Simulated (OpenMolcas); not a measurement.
**Pa³⁺ among point charges: CASSCF and CASPT2 levels and susceptibility**

How does a field of 8 point charges split the states of Pa³⁺, and what χT follows?

Method: state-averaged CASSCF and CASPT2, spin-orbit coupling by RASSI with atomic mean-field integrals. Code: OpenMolcas 26.06.

## (1) What is computed

| Item | Value |
| --- | --- |
| Species | Pa³⁺ (protactinium, Z = 91, 88 electrons) |
| Basis | ANO-RCC-VDZP [8s7p5d3f1g], 84 functions |
| Scalar Hamiltonian | DKH2, point nucleus |
| Inactive shells | 1s 2s 2p 3s 3p 3d 4s 4p 4d 4f 5s 5p 5d 6s 6p |
| Active space | 2 electrons in 7 orbitals (5f) |
| Some configurations of this space | 5f² |
| Orbitals | optimised for the highest spin of each parity, averaged over all roots |

The outer shells:

5f2
```
5f [↑ ][↑ ][  ][  ][  ][  ][  ]
```

The ion sits among 8 point charges of -1 e arranged as a hexagonal bipyramid (D6h), 2.8 Å from the ion, with the axial distance 2.464 Å.

Each step is its own input file, run in one work folder so that later steps find the files of earlier ones. Labels, J, g values, rates, χT and fits are worked out afterwards by a script from the matrices that RASSI stores. The input lists half of the charges; inversion (Group=XYZ) makes the rest.

## (2) Basis and integrals

Contents of a.inp:

```
&GATEWAY
Coord
1

Pa 0.0 0.0 0.0
Basis=ANO-RCC-VDZP
Group=XYZ
NoMove
AngMom=0.0 0.0 0.0
AMFI
XField
4 Angstrom 0
2.800000 0.000000 0.000000 -1.000000
1.400000 2.424871 0.000000 -1.000000
1.400000 -2.424871 0.000000 -1.000000
0.000000 0.000000 2.464000 -1.000000
&SEWARD
```

On the command line:

```sh
$ OMP_NUM_THREADS=1 MOLCAS_MEM=2252 MOLCAS_PROJECT=a pymolcas a.inp > a.log
```

Standard output:

```text
Basis set label: PA.ANO-RCC...8S7P5D3F1G.

      Electronic valence basis set:
      ------------------
      Associated Effective Charge  91.000000 au
      Associated Actual Charge     91.000000 au
      Nuclear Model: Point charge

      Shell  nPrim  nBasis  Cartesian Spherical Contaminant
         s      27       8        X
         p      24       7        X
         d      18       5                 X
         f      14       3                 X
         g       6       1                 X
                  Relativistic Douglas-Kroll-Hess integrals:
                    - DKH order of Hamiltonian: 2
                    - DKH order of Properties : 0
                  Atomic mean-field integrals
```

## (3) Reference wave functions, triplets of even parity, 21 roots

Contents of a.inp:

```
&RASSCF
FileOrb=start.orb
Symmetry=1
Spin=3
nActEl=2 0 0
Inactive=21 22
Ras2=0 7
CIRoot=21 21 1
SDav=21
CIMx=300
Iter=120 100
PrWF=0.3
OrbListing=Nothing
MaxOrb=0
>>> COPY $Project.JobIph JOB001
```

start.orb holds the contracted functions of the basis, ordered by shell, or the orbitals of the step before.

Standard output (excerpt; [...] marks lines left out):

```text
[...]
      Number of active orbitals                  7
[...]
      Spin quantum number                      1.0
[...]
      Active orbitals                            0   7
[...]
      Number of CSFs                            21
      Number of root(s) required                21
[...]
      Convergence after 10 iterations
[...]
      Natural orbitals and occupation numbers for root  1
      sym 2:   0.031660   0.489667   0.478673  -0.000000   0.489667   0.478673   0.031660
      Natural orbitals and occupation numbers for root  2
      sym 2:   0.070330   0.260011   0.669658   0.070330   0.260011   0.669658  -0.000000
      Natural orbitals and occupation numbers for root  3
      sym 2:  -0.000000   0.614822   0.007107   0.378071   0.378071   0.007107   0.614822
::    RASSCF root number  1 Total energy: -27181.19016863
::    RASSCF root number  2 Total energy: -27181.18920086
::    RASSCF root number  3 Total energy: -27181.18920086
[...]
::    RASSCF root number 18 Total energy: -27181.16644212
::    RASSCF root number 19 Total energy: -27181.10127754
::    RASSCF root number 20 Total energy: -27181.10127754
::    RASSCF root number 21 Total energy: -27181.09975049
```

## (4) CASSCF: singlets of even parity, 28 roots

Contents of a.inp:

```
&RASSCF
FileOrb=start.orb
Symmetry=1
Spin=1
nActEl=2 0 0
Inactive=21 22
Ras2=0 7
CIRoot=28 28 1
SDav=28
CIMx=300
Iter=120 100
PrWF=0.3
OrbListing=Nothing
MaxOrb=0
CIOnly
>>> COPY $Project.JobIph JOB002
```

On the command line:

```sh
$ OMP_NUM_THREADS=1 MOLCAS_MEM=2252 MOLCAS_PROJECT=a pymolcas a.inp > a.log
```

Standard output (excerpt; [...] marks lines left out):

```text
[...]
      Number of active orbitals                  7
[...]
      Spin quantum number                      0.0
[...]
      Active orbitals                            0   7
[...]
      Number of CSFs                            28
      Number of root(s) required                28
[...]
      Natural orbitals and occupation numbers for root  1
      sym 2:   0.126962   0.698005   0.016377   0.334186   0.016377   0.698008   0.110086
      Natural orbitals and occupation numbers for root  2
      sym 2:   0.087862   0.521636   0.098376   0.000000   0.374138   0.522470   0.395519
      Natural orbitals and occupation numbers for root  3
      sym 2:   0.065824   0.448465   0.519256   0.000015   0.147147   0.524835   0.294459
::    RASSCF root number  1 Total energy: -27181.16687341
::    RASSCF root number  2 Total energy: -27181.16678903
::    RASSCF root number  3 Total energy: -27181.16678903
[...]
::    RASSCF root number 25 Total energy: -27181.10350729
::    RASSCF root number 26 Total energy: -27181.10222773
::    RASSCF root number 27 Total energy: -27181.10179476
::    RASSCF root number 28 Total energy: -27180.99052502
```

CIOnly: the orbitals of an earlier block are kept, and only the CI is solved.

## (5) State interaction with spin-orbit coupling

Contents of a.inp:

```
&RASSI
NrOfJobIphs=2 21 28
1 2 3 4 5 6 7 8 9 10 11 12 13 14 15 16 17 18 19 20 21
1 2 3 4 5 6 7 8 9 10 11 12 13 14 15 16 17 18 19 20 21 22 23 24 25 26 27
28
IphNames
JOB001
JOB002
EJob
SpinOrbit
DIPRint=1.0
SOCoupling=1000.0
Subsets=2
Property=9
'ANGMOM' 1 'ANGMOM' 2 'ANGMOM' 3 'MLTPL  1' 1 'MLTPL  1' 2 'MLTPL  1' 3
'AMFI' 1 'AMFI' 2 'AMFI' 3
SOProperty=3
'ANGMOM' 1 'ANGMOM' 2 'ANGMOM' 3
```

Standard output (excerpt; [...] marks lines left out):

```text
SPIN-FREE ENERGIES:
  (Shifted by EMIN (a.u.) =     -27181.1901686287)
 SF State       Relative EMIN(au)   Rel lowest level(eV)    D:o, cm**(-1)      L_eff
     1             0.0000000000        0.0000000000              0.0000         5.0
     2             0.0009677693        0.0263343450            212.4008         5.0
     3             0.0009677693        0.0263343450            212.4008         5.0
     4             0.0017905295        0.0487227897            392.9758         5.0
     5             0.0017905295        0.0487227897            392.9758         5.0
     6             0.0035581642        0.0968225809            780.9268         5.0
     7             0.0035581642        0.0968225809            780.9268         5.0
     8             0.0042611492        0.1159517770            935.2142         4.9
     9             0.0050950167        0.1386424674           1118.2269         4.9
    10             0.0053974495        0.1468720823           1184.6032         5.0
[...]
Eigenvalues of complex Hamiltonian:
   -----------------------------------
  (Shifted by EMIN (a.u.) =     -27181.1901686287)
 SO State       Relative EMIN(au)   Rel lowest level(eV)    D:o, cm**(-1)     J-value
     1            -0.0254559528        0.0000000000              0.0000         4.0
     2            -0.0243161531        0.0310155302            250.1571         3.9
     3            -0.0243161528        0.0310155371            250.1572         3.9
     4            -0.0242524795        0.0327481758            264.1319         1.6
     5            -0.0242524795        0.0327481765            264.1319         1.6
     6            -0.0222981200        0.0859290071            693.0642         3.5
     7            -0.0222981198        0.0859290128            693.0642         3.5
     8            -0.0213714165        0.1111458937            896.4521         2.8
     9            -0.0209469331        0.1226966769            989.6154         2.8
    10            -0.0024645137        0.6256289285           5046.0376         5.0
    11            -0.0021589629        0.6339433891           5113.0983         4.7
[...]
```

Time for these steps: 11 s (1 thread of Arm Neoverse V1, shared host).

Spin-free states:

```csv
state,degeneracy,E (cm-1),free-ion L (%)
triplet,1,0,H (99)
triplet,2,212,H (100)
triplet,2,393,H (100)
triplet,2,781,H (100)
triplet,1,935,H (95)
triplet,1,1118,H (92)
triplet,2,1185,H (100)
triplet,1,4314,F (99)
triplet,1,4644,F (95)
triplet,2,4739,F (99)
triplet,1,4910,F (92)
singlet,1,5113,G (99)
singlet,2,5131,G (99)
triplet,2,5207,F (100)
singlet,2,5290,G (100)
singlet,2,5652,G (100)
singlet,1,5842,G (99)
singlet,1,6194,G (99)
singlet,2,14470,D (97)
singlet,2,15264,D (99)
singlet,1,15838,D (91)
singlet,2,17541,I (99)
singlet,1,17659,I (99)
singlet,1,17792,I (99)
```

With spin-orbit coupling:

| E (cm-1) | Degeneracy | 2S+1 | J | abs mJ (%) | g |
| --- | --- | --- | --- | --- | --- |
| 0.0 | 1 | 3 | 3.99 | 0 (100) |  |
| 250.2 | 2 | 3 | 4.00 | 1 (100) | 0.00 0.00 1.79 |
| 264.1 | 2 | 3 | 4.00 | 4 (99) | 0.00 0.00 6.41 |
| 693.1 | 2 | 3 | 3.98 | 2 (99) | 0.00 0.00 3.31 |
| 896.5 | 1 | 3 | 4.00 | 3 (100) |  |
| 989.6 | 1 | 3 | 3.99 | 3 (100) |  |
| 5046 | 1 | 3 | 4.99 | 0 (100) |  |
| 5113 | 2 | 3 | 4.82 | 1 (99) | 0.00 0.00 2.00 |
| 5166 | 2 | 3 | 4.36 | 2 (100) | 0.00 0.00 3.84 |
| 5228 | 2 | 3 | 4.95 | 5 (96) | 0.00 0.00 9.77 |
| 5683 | 1 | 3 | 4.97 | 3 (100) |  |
| 5744 | 2 | 3 | 4.93 | 4 (96) | 0.00 0.00 7.86 |
| 5795 | 1 | 3 | 4.96 | 3 (100) |  |
| 5870 | 1 | 3 | 2.02 | 0 (100) |  |
| 6067 | 2 | 3 | 2.45 | 1 (97) | 0.00 0.00 1.30 |
| 6309 | 2 | 3 | 3.18 | 2 (96) | 0.00 0.00 2.61 |
| 8900 | 1 | 3 | 4.43 | 0 (99) |  |
| 8980 | 2 | 3 | 4.32 | 4 (99) | 0.00 0.00 8.65 |
| 8990 | 2 | 3 | 4.09 | 1 (100) | 0.00 0.00 2.63 |
| 9080 | 1 | 3 | 4.02 | 3 (100) |  |
| 9099 | 1 | 3 | 3.88 | 3 (100) |  |
| 9367 | 2 | 3 | 3.78 | 2 (100) | 0.00 0.00 5.07 |
| 9378 | 1 | 3 | 3.73 | 0 (81) |  |
| 9579 | 2 | 3 | 3.57 | 1 (98) | 0.00 0.00 1.05 |

Principal g values are given for doublets only; a zero marks a field direction without first-order Zeeman splitting.

Powder χT (cm³ K/mol): 0.02 at 2 K, 0.05 at 5 K, 0.09 at 10 K, 0.18 at 20 K, 0.45 at 50 K, 0.87 at 100 K, 1.15 at 150 K, 1.30 at 200 K, 1.39 at 250 K, 1.45 at 300 K.

Stevens parameters of the J = 4 multiplet, 990 cm⁻¹ wide (cm⁻¹): B20 = 3.100e+00, B40 = -3.565e-01, B60 = 3.803e-04, B66 = 1.808e-02.

(Continued in part 2 of 2.)
